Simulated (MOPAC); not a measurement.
# C7H14O (2,2-dimethylpentan-3-one): MNDOD

What is the adiabatic ionisation energy of C7H14O (2,2-dimethylpentan-3-one) at MNDOD? 

The results are computed with MOPAC 23.2.5.

14 further runs of the same task are left out: 14 set aside as unsound or not needed.

**The experiment to reproduce.**

From CRC Handbook of Chemistry and Physics, for the gas at 298.15 K: heat of formation -75 kcal/mol.

The results are compared with them further down.

### 1 Starting point

The species is C7H14O (22 atoms), meant as a singlet with charge 0. SMILES: `CCC(=O)C(C)(C)C`. All atoms were displaced at random from a relaxed shape. The run starts from this shape.

Some bond lengths: C1–C2 1.526 Å, C2–C3 1.523 Å, C3–O4 1.205 Å, C3–C5 1.538 Å, C5–C6 1.534 Å, C5–C7 1.547 Å, C5–C8 1.518 Å, C1–H9 1.102 Å, C1–H10 1.088 Å, C1–H11 1.075 Å, C2–H12 1.084 Å, C2–H13 1.082 Å, C6–H14 1.078 Å, C6–H15 1.078 Å, C6–H16 1.107 Å, C7–H17 1.070 Å. Some angles: C1–C2–C3 109.0°, C2–C3–O4 119.9°, C2–C3–C5 118.3°, O4–C3–C5 121.7°, C3–C5–C6 109.3°, C3–C5–C7 108.2°, C3–C5–C8 110.3°, C6–C5–C7 108.9°, C6–C5–C8 110.0°, C7–C5–C8 110.2°.

### 2 A structure relaxation at MNDOD

Contents of job.mop:

```
mndod cycles=300 disp gradients gnorm=0.01 mullik ef aux(precision=6) t=10m threads=1
C7H14O charge 0

C      0.888479    -0.858636    -2.469601
C      1.261808    -0.005688    -1.259973
C      0.000712     0.637209    -0.697569
O     -0.598733     1.453246    -1.350311
C     -0.421298     0.282067     0.737673
C     -1.746456     0.982855     1.064351
C     -0.633029    -1.248787     0.814366
C      0.651261     0.712118     1.722438
H      0.249125    -1.700039    -2.155533
H      1.787817    -1.254479    -2.937552
H      0.365849    -0.262915    -3.196492
H      1.926870     0.793603    -1.567035
H      1.763404    -0.601432    -0.508786
H     -1.597119     2.046321     0.966020
H     -2.055927     0.700394     2.058123
H     -2.527098     0.690401     0.335486
H     -0.967106    -1.511414     1.796366
H     -1.372114    -1.556265     0.103830
H      0.280627    -1.793246     0.622701
H      0.328924     0.499980     2.720195
H      0.843054     1.792398     1.618306
H      1.579552     0.195821     1.570603
```

Command:

```
mopac job.mop
```

job.out:

```text
MOPAC v23.2.5
MNDOD CALCULATION RESULTS
[...]
 *  GNORM      - EXIT WHEN GRADIENT NORM DROPS BELOW 0.010
[...]
           Empirical Formula: C7 H14 O  =    22 atoms
      MOLECULAR POINT GROUP   :   C1
[...]
 CYCLE:     1 TIME:   0.008 TIME LEFT: 10.00M  GRAD.:   149.450 HEAT: -42.90718
[...]
 CYCLE:   143 TIME:   0.004 TIME LEFT:  9.99M  GRAD.:     0.027 HEAT: -55.31690
[...]
     SCF FIELD WAS ACHIEVED
[...]
                              SUM =        -55.31690 KCAL/MOL = FINAL HEAT OF FORMATION
          TOTAL ENERGY            =      -1416.54480 EV
          ELECTRONIC ENERGY       =      -6795.06047 EV
          CORE-CORE REPULSION     =       5378.51567 EV
          COSMO AREA              =        169.73 SQUARE ANGSTROMS
          COSMO VOLUME            =        175.81 CUBIC ANGSTROMS
          GRADIENT NORM           =          0.02668          =       0.00569 PER ATOM
          IONIZATION POTENTIAL    =         10.528146 EV
          HOMO LUMO ENERGIES (EV) =        -10.528  0.770
          NO. OF FILLED LEVELS    =         24
          MOLECULAR WEIGHT        =        114.1870         POINT GROUP:  C1
[...]
                             CARTESIAN COORDINATES
   1    C        1.008027305    -0.830766236    -2.606238554
   2    C        1.245940362    -0.029704758    -1.321942244
   3    C       -0.017196897     0.606321719    -0.709132592
   4    O       -0.661279822     1.403373842    -1.383015308
   5    C       -0.446560794     0.272942612     0.758622307
   6    C       -1.765688963     1.012160494     1.143562637
   7    C       -0.696194561    -1.255195271     0.898467197
   8    C        0.672091129     0.739448251     1.733390180
   9    H        0.266416660    -1.640758110    -2.455073628
  10    H        1.956941859    -1.303786456    -2.933964498
  11    H        0.651089771    -0.190789739    -3.437355369
  12    H        1.967447617     0.794300101    -1.535137182
  13    H        1.758371750    -0.691683538    -0.591051830
[...]
              NET ATOMIC CHARGES AND DIPOLE CONTRIBUTIONS
  ATOM NO.   TYPE          CHARGE      No. of ELECS.   s-Pop       p-Pop
    1          C           0.035096        3.9649     1.21948     2.74542
    2          C          -0.046073        4.0461     1.22230     2.82378
    3          C           0.232074        3.7679     1.25933     2.50860
    4          O          -0.290327        6.2903     1.88554     4.40478
    5          C          -0.130800        4.1308     1.23196     2.89884
    6          C           0.055586        3.9444     1.22343     2.72098
    7          C           0.050055        3.9499     1.22287     2.72708
    8          C           0.049767        3.9502     1.22307     2.72716
    9          H          -0.003024        1.0030     1.00302
   10          H          -0.002787        1.0028     1.00279
   11          H           0.011378        0.9886     0.98862
   12          H           0.028496        0.9715     0.97150
[...]
 DIPOLE           X         Y         Z       TOTAL
 POINT-CHG.     0.934    -1.265     1.014     1.871
 HYBRID         0.295    -0.266     0.280     0.486
 SUM            1.230    -1.530     1.294     2.351
[...]
 * JOB ENDED NORMALLY *
[...]
```

Run time: 0.58 s. Hardware: 1 thread of AMD EPYC 9R14 (Zen 4), shared host.

Steps, from the record of the run:

```
step  energy from the first frame kept (eV)  largest force (eV/Å)
   0                                 0.0000                2.8699
   6                                -0.4510                0.9925
  12                                -0.5007                0.6595
  18                                -0.5254                0.2092
  24                                -0.5330                0.0864
  30                                -0.5342                0.0441
  36                                -0.5348                0.0257
  42                                -0.5357                0.0283
  48                                -0.5366                0.0120
  54                                -0.5370                0.0127
  60                                -0.5376                0.0147
  66                                -0.5379                0.0068
  72                                -0.5380                0.0078
  78                                -0.5380                0.0050
  84                                -0.5380                0.0302
  90                                -0.5381                0.0078
  96                                -0.5381                0.0037
 102                                -0.5381                0.0023
 108                                -0.5381                0.0013
 114                                -0.5381                0.0123
 120                                -0.5381                0.0117
 126                                -0.5381                0.0012
 132                                -0.5381                0.0003
 138                                -0.5381                0.0004
 142                                -0.5381                0.0007
```

After the run. Some bond lengths: C1–C2 1.532 Å, C2–C3 1.541 Å, C3–O4 1.226 Å, C3–C5 1.565 Å, C5–C6 1.560 Å, C5–C7 1.555 Å, C5–C8 1.555 Å, C1–H9 1.109 Å, C1–H10 1.110 Å, C1–H11 1.108 Å, C2–H12 1.116 Å, C2–H13 1.111 Å, C6–H14 1.108 Å, C6–H15 1.110 Å, C6–H16 1.108 Å, C7–H17 1.109 Å. Some angles: C1–C2–C3 114.9°, C2–C3–O4 118.7°, C2–C3–C5 120.6°, O4–C3–C5 120.6°, C3–C5–C6 111.2°, C3–C5–C7 109.7°, C3–C5–C8 109.1°, C6–C5–C7 107.9°, C6–C5–C8 108.1°, C7–C5–C8 110.7°.

### 3 The doublet cation: a geometry optimisation at MNDOD

Contents of c7h14o.mop:

```
CHARGE=1 DOUBLET CYCLES=300 DISP UHF GNORM=0.05 MNDOD AUX(PRECISION=6) THREADS=1


C 1.008027 1 -0.830766 1 -2.606239 1
C 1.245940 1 -0.029705 1 -1.321942 1
C -0.017197 1 0.606322 1 -0.709133 1
O -0.661280 1 1.403374 1 -1.383015 1
C -0.446561 1 0.272943 1 0.758622 1
C -1.765689 1 1.012160 1 1.143563 1
C -0.696195 1 -1.255195 1 0.898467 1
C 0.672091 1 0.739448 1 1.733390 1
H 0.266417 1 -1.640758 1 -2.455074 1
H 1.956942 1 -1.303786 1 -2.933964 1
H 0.651090 1 -0.190790 1 -3.437355 1
H 1.967448 1 0.794300 1 -1.535137 1
H 1.758372 1 -0.691684 1 -0.591052 1
H -1.654991 1 2.113793 1 1.090592 1
H -2.069428 1 0.767419 1 2.182726 1
H -2.608426 1 0.724341 1 0.483491 1
H -1.094401 1 -1.506939 1 1.902850 1
H -1.432749 1 -1.614052 1 0.151077 1
H 0.228283 1 -1.851920 1 0.766719 1
H 0.361461 1 0.614421 1 2.790893 1
H 0.917575 1 1.810676 1 1.584194 1
H 1.611124 1 0.164242 1 1.608202 1
```

Command:

```
mopac c7h14o.mop
```

c7h14o.out, cut to the lines that bear on the results:

```text
MOPAC v23.2.5
MNDOD CALCULATION RESULTS
[...]
 *  GNORM      - EXIT WHEN GRADIENT NORM DROPS BELOW 0.050
[...]
           Empirical Formula: C7 H14 O  =    22 atoms
      MOLECULAR POINT GROUP   :   C1
[...]
 CYCLE:     1 TIME:   0.016 TIME LEFT:  2.00D  GRAD.:    48.937 HEAT:  167.7432
[...]
 CYCLE:    46 TIME:   0.004 TIME LEFT:  2.00D  GRAD.:     0.049 HEAT:  166.4233
[...]
     SCF FIELD WAS ACHIEVED
[...]
                              SUM =        166.42333 KCAL/MOL = FINAL HEAT OF FORMATION
          TOTAL ENERGY            =      -1406.92942 EV
          ELECTRONIC ENERGY       =      -6762.86495 EV
          CORE-CORE REPULSION     =       5355.93552 EV
          COSMO AREA              =        170.42 SQUARE ANGSTROMS
          COSMO VOLUME            =        176.68 CUBIC ANGSTROMS
          GRADIENT NORM           =          0.04879          =       0.01040 PER ATOM
          IONIZATION POTENTIAL    =         17.072541 EV
          ALPHA SOMO LUMO (EV)    =        -17.073 -6.452
          BETA  SOMO LUMO (EV)    =        -17.251 -8.621
          NO. OF ALPHA ELECTRONS  =         24
          NO. OF BETA  ELECTRONS  =         23
          MOLECULAR WEIGHT        =        114.1870         POINT GROUP:  C1
[...]
                             CARTESIAN COORDINATES
[...]
              NET ATOMIC CHARGES AND DIPOLE CONTRIBUTIONS
  ATOM NO.   TYPE          CHARGE      No. of ELECS.   s-Pop       p-Pop
    1          C           0.000425        3.9996     1.22492     2.77465
    2          C           0.014852        3.9851     1.23935     2.74580
    3          C           0.226094        3.7739     1.34345     2.43046
    4          O           0.119058        5.8809     1.88787     3.99307
    5          C          -0.044019        4.0440     1.26077     2.78325
    6          C           0.007726        3.9923     1.22976     2.76251
    7          C           0.018243        3.9818     1.22733     2.75443
    8          C           0.017267        3.9827     1.22773     2.75500
    9          H           0.031136        0.9689     0.96886
   10          H           0.062604        0.9374     0.93740
   11          H           0.036829        0.9632     0.96317
   12          H           0.084779        0.9152     0.91522
[...]
                    (S**2)  =    0.768168
[...]
 * JOB ENDED NORMALLY *
[...]
```

It took 0.28 s on 1 thread of AMD EPYC 9R14 (Zen 4), shared host.

Step by step:

```
step  energy from the first frame kept (eV)  largest force (eV/Å)
   0                                 0.0000                1.2627
   2                                -0.0384                1.2266
   4                                -0.0512                0.3433
   6                                -0.0531                0.3303
   8                                -0.0554                0.0846
  10                                -0.0560                0.1248
  12                                -0.0566                0.0802
  14                                -0.0568                0.0930
  16                                -0.0570                0.0717
  18                                -0.0571                0.0385
  20                                -0.0571                0.0173
  22                                -0.0572                0.0126
  24                                -0.0572                0.0088
  26                                -0.0572                0.0090
  28                                -0.0572                0.0064
  30                                -0.0572                0.0041
  32                                -0.0572                0.0036
  34                                -0.0572                0.0016
  36                                -0.0572                0.0017
  38                                -0.0572                0.0015
  40                                -0.0572                0.0017
  42                                -0.0572                0.0012
  44                                -0.0572                0.0011
  45                                -0.0572                0.0007
```

After the run. Some bond lengths: C1–C2 1.535 Å, C2–C3 1.567 Å, C3–O4 1.228 Å, C3–C5 1.610 Å, C5–C6 1.561 Å, C5–C7 1.556 Å, C5–C8 1.557 Å, C1–H9 1.108 Å, C1–H10 1.110 Å, C1–H11 1.108 Å, C2–H12 1.116 Å, C2–H13 1.110 Å, C6–H14 1.108 Å, C6–H15 1.109 Å, C6–H16 1.108 Å, C7–H17 1.110 Å. Some angles: C1–C2–C3 114.0°, C2–C3–O4 118.3°, C2–C3–C5 122.0°, O4–C3–C5 119.6°, C3–C5–C6 110.5°, C3–C5–C7 107.6°, C3–C5–C8 106.9°, C6–C5–C7 109.5°, C6–C5–C8 109.8°, C7–C5–C8 112.5°.

### 4 Results

At MNDOD:

| quantity | value |
| --- | --- |
| run 1, MNDOD: total energy at the end | -52.05706 Eh |
| run 1, MNDOD: dipole moment | 2.35 D |
| run 1, MNDOD: HOMO energy | -10.53 eV |
| run 1, MNDOD: LUMO energy | 0.77 eV |
| run 1, MNDOD: HOMO–LUMO gap | 11.30 eV |
| run 1, MNDOD: heat of formation | -55.3 kcal/mol |
| doublet cation: total energy at the end | -51.70370 Eh |
| doublet cation: HOMO energy (over α and β) | -17.07 eV |
| doublet cation: LUMO energy (over α and β) | -8.62 eV |
| doublet cation: heat of formation | 166.4 kcal/mol |
| doublet cation: ⟨S²⟩ | 0.768 |
| adiabatic ionisation energy (to the doublet cation, no zero-point term) | 9.616 eV |

What this shows: The adiabatic ionisation energy (to the doublet cation, no zero-point term) is 9.62 eV (928 kJ/mol). The optimisation (run 1, MNDOD) took 142 steps and changed the energy by -0.538 eV. Mulliken charges (run 1, MNDOD) run from -0.33 on O4 to +0.27 on C3. The measured heat of formation at 298 K is -75.0 kcal/mol (CRC Handbook of Chemistry and Physics); the method is off by +19.6 kcal/mol. The optimisation (doublet cation) took 45 steps and changed the energy by -0.057 eV.
